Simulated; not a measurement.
# Ge2H4S2: one molecule under many settings

How do the results and run time of Ge2H4S2 respond when the settings are drawn wide?

The runs use an electronic-structure code, Gaussian basis; the settings change from run to run.

### Step 1. The relaxed structure

The structure was relaxed beforehand with PBE0-D4 in a triple-zeta def2 set.

SMILES `[S]1[GeH2][S][GeH2]1`, 8 atoms, charge 0, spin multiplicity 1.

Atoms are counted from 1 here; the program's logs count them from 0.

Bond lengths: S1–Ge2 2.232 Å, S1–Ge4 2.232 Å, Ge2–S3 2.232 Å, Ge2–H5 1.537 Å, Ge2–H6 1.537 Å, S3–Ge4 2.232 Å, Ge4–H7 1.537 Å, Ge4–H8 1.537 Å. Angles: Ge2–S1–Ge4 82.5°, S1–Ge2–S3 97.5°, S1–Ge2–H5 112.0°, S1–Ge2–H6 112.0°, S3–Ge2–H5 112.0°, S3–Ge2–H6 112.0°, H5–Ge2–H6 110.9°, Ge2–S3–Ge4 82.5°, S1–Ge4–S3 97.5°, S1–Ge4–H7 112.0°, S1–Ge4–H8 112.0°, S3–Ge4–H7 112.0°, S3–Ge4–H8 112.0°, H7–Ge4–H8 110.9°.

Coordinates:

| atom | x (Å) | y (Å) | z (Å) |
| --- | --- | --- | --- |
| S1 | -0.5278 | -0.4810 | 1.5093 |
| Ge2 | 0.4150 | 1.2974 | 0.5442 |
| S3 | 0.5477 | 0.4680 | -1.5240 |
| Ge4 | -0.3922 | -1.3115 | -0.5583 |
| H5 | 1.8027 | 1.6021 | 1.1317 |
| H6 | -0.4929 | 2.5364 | 0.6100 |
| H7 | 0.5185 | -2.5486 | -0.6224 |
| H8 | -1.7788 | -1.6199 | -1.1464 |

### Step 2. B97M-V/def2-SVPD

Options: atoms shaken by 0.15 Å.

in.yaml

```yaml
crystal:
  periodic: [false, false, false]
  atoms:
    - {symbol: S, position_ang: [-0.433614, -0.700483, 1.550193]}
    - {symbol: Ge, position_ang: [0.514236, 1.236281, 0.458394]}
    - {symbol: S, position_ang: [0.433448, 0.665980, -1.263642]}
    - {symbol: Ge, position_ang: [-0.197521, -1.473075, -0.271788]}
    - {symbol: H, position_ang: [2.020742, 1.780424, 1.076119]}
    - {symbol: H, position_ang: [-0.402600, 2.578304, 0.404319]}
    - {symbol: H, position_ang: [0.702612, -2.159196, -0.468812]}
    - {symbol: H, position_ang: [-1.552964, -1.387009, -1.024038]}
basis:
  gaussian: {orbitals: def2-SVPD}
hamiltonian: {xc: {name: B97M-V}}
output: {forces: true}
```

Launch:

```sh
dft run in.yaml --threads 4 --pin off --events-out ev --progress --plain --max-ram 10444MiB
```

The program printed, cut to the lines that bear on the results:

```text
Functional definition: B97M-V
  name "B97M-V"
  cite "Mardirossian & Head-Gordon, J. Chem. Phys. 142, 074111 (2015) doi:10.1063/1.4907719"
  cite "Becke, J. Chem. Phys. 107, 8554 (1997) doi:10.1063/1.475007"
  cite "Vydrov & Van Voorhis, J. Chem. Phys. 133, 244103 (2010) doi:10.1063/1.3521275"
  # Of w^i u^j: cxij and so on, Table III.
[...]
  gx(w, u) = cx00 + cx01*u + cx02*u^2 + (cx10 + cx11*u)*w
  gss(w, u) = css00 + css02*u^2 + css10*w + (css32*w^3 + css42*w^4)*u^2
  gos(w, u) = cos00 + cos01*u + cos03*u^3 + cos10*w + cos32*w^3*u^2
[...]
      + integral(e_c_pw_mod_opposite_spin*gos(b97_w_opposite, b97_u_opposite)) + vv10(b, c)
1614 factors; their error is unknown
[...]
mean field -134721.81687266 eV, -4950.9354523429 hartree, gradient 4.0e-5 eV, S^2 0.000000; 0 other end points of the search recorded, 0 dependent functions left out
[...]
reference -134721.81695866 eV, -4950.9354555036 hartree; 50, 50 occupied and 112, 112 virtual orbitals, 1614 factors
Total energy: -134721.81695866 eV, -4950.9354555036 hartree
Atom 0 at    -0.433614    -0.700483     1.550193 Å, force    -0.050941     2.604074     4.893673 eV/Å
Atom 1 at     0.514236     1.236281     0.458394 Å, force     1.008900     5.801562    12.314855 eV/Å
Atom 2 at     0.433448     0.665980    -1.263642 Å, force    -0.164904    -5.470691   -12.745006 eV/Å
Atom 3 at    -0.197521    -1.473075    -0.271788 Å, force   -12.325058     9.717296    -2.186770 eV/Å
Atom 4 at     2.020742     1.780424     1.076119 Å, force    -1.568555    -0.910290    -0.197312 eV/Å
Atom 5 at    -0.402600     2.578304     0.404319 Å, force     0.362837    -0.694165     1.000123 eV/Å
Atom 6 at     0.702612    -2.159196    -0.468812 Å, force    12.355399   -10.151165    -3.051517 eV/Å
Atom 7 at    -1.552964    -1.387009    -1.024038 Å, force     0.382321    -0.896622    -0.028046 eV/Å
Dipole moment:     0.014219    -0.534962    -0.127533 e Å
```

Wall time 4.4 s (4 threads of Intel Xeon 6975P-C, shared host); peak memory 0.37 GiB.

Largest force 16.279 eV/Å, dipole 2.64 D.

### Step 3. SVWN5/cc-pVTZ-DK

This run has atoms shaken by 0.15 Å, a grid of angular degree 23.

in.yaml

```yaml
crystal:
  periodic: [false, false, false]
  atoms:
    - {symbol: S, position_ang: [-0.788270, -0.669885, 1.558533]}
    - {symbol: Ge, position_ang: [0.155798, 1.525415, 0.690744]}
    - {symbol: S, position_ang: [0.804066, 0.356489, -1.461044]}
    - {symbol: Ge, position_ang: [-0.369152, -1.378817, -0.630037]}
    - {symbol: H, position_ang: [1.858750, 2.074007, 1.305837]}
    - {symbol: H, position_ang: [-0.553868, 2.396052, 0.410240]}
    - {symbol: H, position_ang: [0.376682, -2.261600, -0.307018]}
    - {symbol: H, position_ang: [-1.449298, -1.318509, -0.951334]}
basis:
  gaussian: {orbitals: cc-pVTZ-DK, final_grid: {core_spheres: 8, valence_spheres: 7, degree: 23}}
hamiltonian: {xc: {name: SVWN5}}
```

Launched as before.

The program printed:

```text
Functional definition: SVWN5
  name "SVWN5"
  cite "Dirac, Proc. Camb. Phil. Soc. 26, 376 (1930) doi:10.1017/S0305004100016108"
  cite "Slater, Phys. Rev. 81, 385 (1951) doi:10.1103/PhysRev.81.385"
  cite "Vosko, Wilk & Nusair, Can. J. Phys. 58, 1200 (1980) doi:10.1139/p80-159"
  exchange = slater_x
  correlation = vwn5_c
1526 factors; their error is unknown
mean field evaluation 1: about -135756.7475 eV, gradient 4.1e1 eV
mean field evaluation 2: about -135749.9923 eV, gradient 6.3e1 eV
mean field evaluation 4: about -135759.8610 eV, gradient 6.5e0 eV
mean field evaluation 8: about -135759.9939 eV, gradient 5.6e-2 eV
mean field evaluation 16: about -135759.9546 eV, gradient 1.8e-4 eV
mean field -135759.95458180 eV, -4989.0863094787 hartree, gradient 2.6e-5 eV, S^2 0.000000; 0 other end points of the search recorded, 0 dependent functions left out
reference -135759.95462443 eV, -4989.0863110455 hartree; 50, 50 occupied and 160, 160 virtual orbitals, 1526 factors
Total energy: -135759.95462443 eV, -4989.0863110455 hartree
Relativity: scalar
```

It took 1.1 s on 4 threads of Intel Xeon 6975P-C, shared host; peak memory 0.35 GiB.

### Step 4. B2GP-PLYP/STO-3G

This run has atoms shaken by 0.08 Å, density fitting with def2-universal-jkfit.

in.yaml

```yaml
crystal:
  periodic: [false, false, false]
  atoms:
    - {symbol: S, position_ang: [-0.572165, -0.399292, 1.570860]}
    - {symbol: Ge, position_ang: [0.502942, 1.376560, 0.618283]}
    - {symbol: S, position_ang: [0.545057, 0.473308, -1.723853]}
    - {symbol: Ge, position_ang: [-0.204146, -1.429832, -0.461938]}
    - {symbol: H, position_ang: [1.843341, 1.606134, 1.274175]}
    - {symbol: H, position_ang: [-0.598771, 2.522676, 0.613569]}
    - {symbol: H, position_ang: [0.467017, -2.713771, -0.706456]}
    - {symbol: H, position_ang: [-1.941962, -1.615158, -1.157900]}
basis:
  gaussian: {orbitals: STO-3G, fitting: {mean_field: def2-universal-jkfit}}
hamiltonian: {xc: {name: B2GP-PLYP}}
output: {forces: true}
```

Same command.

The program printed, cut to the lines that bear on the results:

```text
Functional definition: B2GP-PLYP
  name "B2GP-PLYP"
  cite "Karton, Tarnopolsky, Lamère, Schatz & Martin, J. Phys. Chem. A 112, 12868 (2008) doi:10.1021/jp801805p"
  cite "Becke, Phys. Rev. A 38, 3098 (1988) doi:10.1103/PhysRevA.38.3098"
  cite "Lee, Yang & Parr, Phys. Rev. B 37, 785 (1988) doi:10.1103/PhysRevB.37.785"
[...]
860 factors; integrals over basis functions are off by at most 1.6e-2 eV
[...]
mean field -133193.01306457 eV, -4894.7529486562 hartree, gradient 2.3e-6 eV, S^2 0.000000; 0 other end points of the search recorded, 0 dependent functions left out
28 core orbitals not correlated: weight in the atoms' cores, before any rotation towards them, 1.000 or more for the frozen orbitals, at most 0.000 for the correlated occupied ones
reference -133193.01315639 eV, -4894.7529520306 hartree; 22, 22 occupied and 8, 8 virtual orbitals, 860 factors
second order -4.45476749 eV of doubles, -0.00000000 eV of singles
[...]
Total energy: -133194.61687269 eV, -4894.8118875174 hartree
Atom 0 at    -0.572165    -0.399292     1.570860 Å, force     1.394585    -0.156319    -2.010710 eV/Å
Atom 1 at     0.502942     1.376560     0.618283 Å, force    -1.466186    -0.203747    -1.921787 eV/Å
Atom 2 at     0.545057     0.473308    -1.723853 Å, force    -0.343947    -0.913539     4.734398 eV/Å
Atom 3 at    -0.204146    -1.429832    -0.461938 Å, force    -4.074902     1.442160    -2.377986 eV/Å
Atom 4 at     1.843341     1.606134     1.274175 Å, force    -1.593339     0.054423    -0.851023 eV/Å
Atom 5 at    -0.598771     2.522676     0.613569 Å, force     2.256587    -1.495533     0.193860 eV/Å
Atom 6 at     0.467017    -2.713771    -0.706456 Å, force    -0.347434     1.122053     0.538514 eV/Å
Atom 7 at    -1.941962    -1.615158    -1.157900 Å, force     4.174635     0.150503     1.694736 eV/Å
Dipole moment:     0.268124     0.052517     0.139582 e Å
```

Run time: 1.2 s. Hardware: 4 threads of Intel Xeon 6975P-C, shared host.

Largest force 4.934 eV/Å, dipole 1.47 D.

### Step 5. RPA/6-31G*

This run has coordinates scaled by 0.92, correlated electrons set to all, high accuracy, the search for lower states set to full.

in.yaml

```yaml
crystal:
  periodic: [false, false, false]
  atoms:
    - {symbol: S, position_ang: [-0.485609, -0.442553, 1.388559]}
    - {symbol: Ge, position_ang: [0.381766, 1.193564, 0.500696]}
    - {symbol: S, position_ang: [0.503914, 0.430565, -1.402053]}
    - {symbol: Ge, position_ang: [-0.360845, -1.206615, -0.513590]}
    - {symbol: H, position_ang: [1.658494, 1.473939, 1.041129]}
    - {symbol: H, position_ang: [-0.453467, 2.333456, 0.561172]}
    - {symbol: H, position_ang: [0.477010, -2.344696, -0.572567]}
    - {symbol: H, position_ang: [-1.636532, -1.490285, -1.054682]}
basis:
  gaussian: {orbitals: "6-31G*"}
hamiltonian: {xc: {name: PBE0}}
correlation: {method: rpa, electrons: all}
accuracy: high
scf: {lower_state_search: full}
```

The command is unchanged.

The program printed:

```text
Functional definition: PBE0
  name "PBE0"
  cite "Adamo & Barone, J. Chem. Phys. 110, 6158 (1999) doi:10.1063/1.478522"
  cite "Perdew, Burke & Ernzerhof, Phys. Rev. Lett. 77, 3865 (1996) doi:10.1103/PhysRevLett.77.3865"
  parent pbe
  parameter a = 0.25
  parameter kappa = 0.804
  parameter beta = 0.06672455060314922
  exchange = (1 - a)*pbe_x(kappa = kappa, mu = beta*pi^2/3) + a*exact_x
  correlation = pbe_c(beta = beta)
2344 factors; integrals over basis functions are off by at most 4.4e-9 eV
mean field evaluation 1: about -134733.4581 eV, gradient 2.5e1 eV
mean field evaluation 2: about -134733.7079 eV, gradient 2.4e1 eV
mean field evaluation 4: about -134734.7593 eV, gradient 2.0e0 eV
mean field evaluation 8: about -134734.7676 eV, gradient 1.3e-2 eV
mean field evaluation 16: about -134734.7676 eV, gradient 7.1e-7 eV
mean field -134734.76755356 eV, -4951.4113810878 hartree, gradient 1.3e-8 eV, S^2 0.000000; 0 other end points of the search recorded, 0 dependent functions left out
reference -134627.88424459 eV, -4947.4834919313 hartree; 50, 50 occupied and 66, 66 virtual orbitals, 2344 factors
Total energy: -134659.82474637 eV, -4948.6572837217 hartree
```

Wall time 7 s (4 threads of Intel Xeon 6975P-C, shared host); peak memory 0.72 GiB.

[end of part 1 of 2]
